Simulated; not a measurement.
**GeC (triplet): inputs that go wrong**

2 inputs are run for GeC (triplet) as typed; the log has to tell whether the result can be used and what must change.

Program: an electronic-structure code, Gaussian basis. Level of theory: the settings change from run to run. These are calculated values, not measurements.

**1. The system**

The geometry is a PBE0/def2-TZVP stationary point (not a proven minimum) of the parent state, kept for this charge and spin. No spin-orbit coupling is included. 

2 atoms, charge 0, spin multiplicity 3.

Atoms are counted from 1 here; the program's logs count them from 0.

Bond lengths: Ge1–C2 1.913 Å.

**2. Attempt 1**

Contents of in.yaml:

```yaml
crystal:
  periodic: [false, false, false]
  atoms:
    - {symbol: Ge, position_ang: [0.000000, 0.000000, 0.000000]}
    - {symbol: C, position_ang: [0.000000, 0.000000, 1.912799]}
basis:
  gaussian: {orbitals: 6-31G}
magnetization: {spin_polarized: false, initial_magnetization: 2}
correlation: {active_space: {window: {electrons: 4, orbitals: 3}, states: [{multiplicity: 3, weights: [0.5, 1, 1, 1]}], root: 1}}
```

Launch:

```console
$ dft run in.yaml --threads 1 --pin off --events-out ev --progress --plain --max-ram 2176MiB
```

The program printed:

```text
Functional definition: HF
  name "HF"
  cite "Fock, Z. Phys. 61, 126 (1930) doi:10.1007/BF01340294"
  parent pbe
  exchange = exact_x
  correlation = 0
631 factors; integrals over basis functions are off by at most 6.4e-8 eV
mean field evaluation 1: about -57488.2945 eV, gradient 9.1e0 eV
mean field evaluation 2: about -57488.3298 eV, gradient 9.2e0 eV
mean field evaluation 4: about -57489.0685 eV, gradient 2.3e0 eV
mean field evaluation 8: about -57489.3348 eV, gradient 1.3e0 eV
mean field evaluation 16: about -57489.4171 eV, gradient 1.4e-6 eV
mean field evaluation 32: about -57486.1803 eV, gradient 9.8e-7 eV
mean field evaluation 64: about -57489.3915 eV, gradient 1.3e0 eV
mean field evaluation 96: about -57489.3707 eV, gradient 1.3e0 eV
mean field evaluation 128: about -57482.2663 eV, gradient 2.0e1 eV
mean field -57489.41705821 eV, -2112.6971091627 hartree, gradient 5.1e-6 eV, S^2 2.000000; 10 other end points of the search recorded, 0 dependent functions left out
reference -57489.41705821 eV, -2112.6971091627 hartree; 20, 18 occupied and 18, 20 virtual orbitals, 631 factors
Error: 4 states are sought, and the space of determinants holds 3 states of this symmetry and spin
```

It took 1.7 s on 1 thread of Intel Xeon Platinum 8488C, shared host.

Diagnosis: The run stopped with an error. It says: «4 states are sought, and the space of determinants holds 3 states of this symmetry and spin». Cure: ask for fewer states or enlarge the space.

**3. Attempt 2**

Contents of in.yaml:

```yaml
crystal:
  periodic: [false, false, false]
  atoms:
    - {symbol: Ge, position_ang: [0.000000, 0.000000, 0.000000]}
    - {symbol: C, position_ang: [0.000000, 0.000000, 1.912799]}
basis:
  gaussian: {orbitals: def2-SVP, point_charges: [{charge: -0.50, position_ang: [4.631, -0.689, -0.770]}]}
magnetization: {spin_polarized: false, initial_magnetization: 2}
correlation: {method: sc_nevpt2, electrons: outside_noble_gas}
scf: {lower_state_search: light}
output: {forces: true}
```

Same command.

The program printed:

```text
Error: this correlation method needs an active space: name one as the reference
```

Run time: 0.03 s. Hardware: 1 thread of Intel Xeon Platinum 8488C, shared host.

Diagnosis: The run was refused. This method needs an active space and has none. Fix: add an active_space block.

**4. How the runs ended**

```tsv
attempt	level	ended	cause	time
1	CASSCF(4,3)/6-31G	stopped by an error	4 states are sought, and the space of determinants holds 3 states of this symmetry and spin	1.7 s
2	'sc_nevpt2'/def2-SVP	refused	this method needs an active space and has none	0.03 s
```

1 stopped by an error, 1 refused.
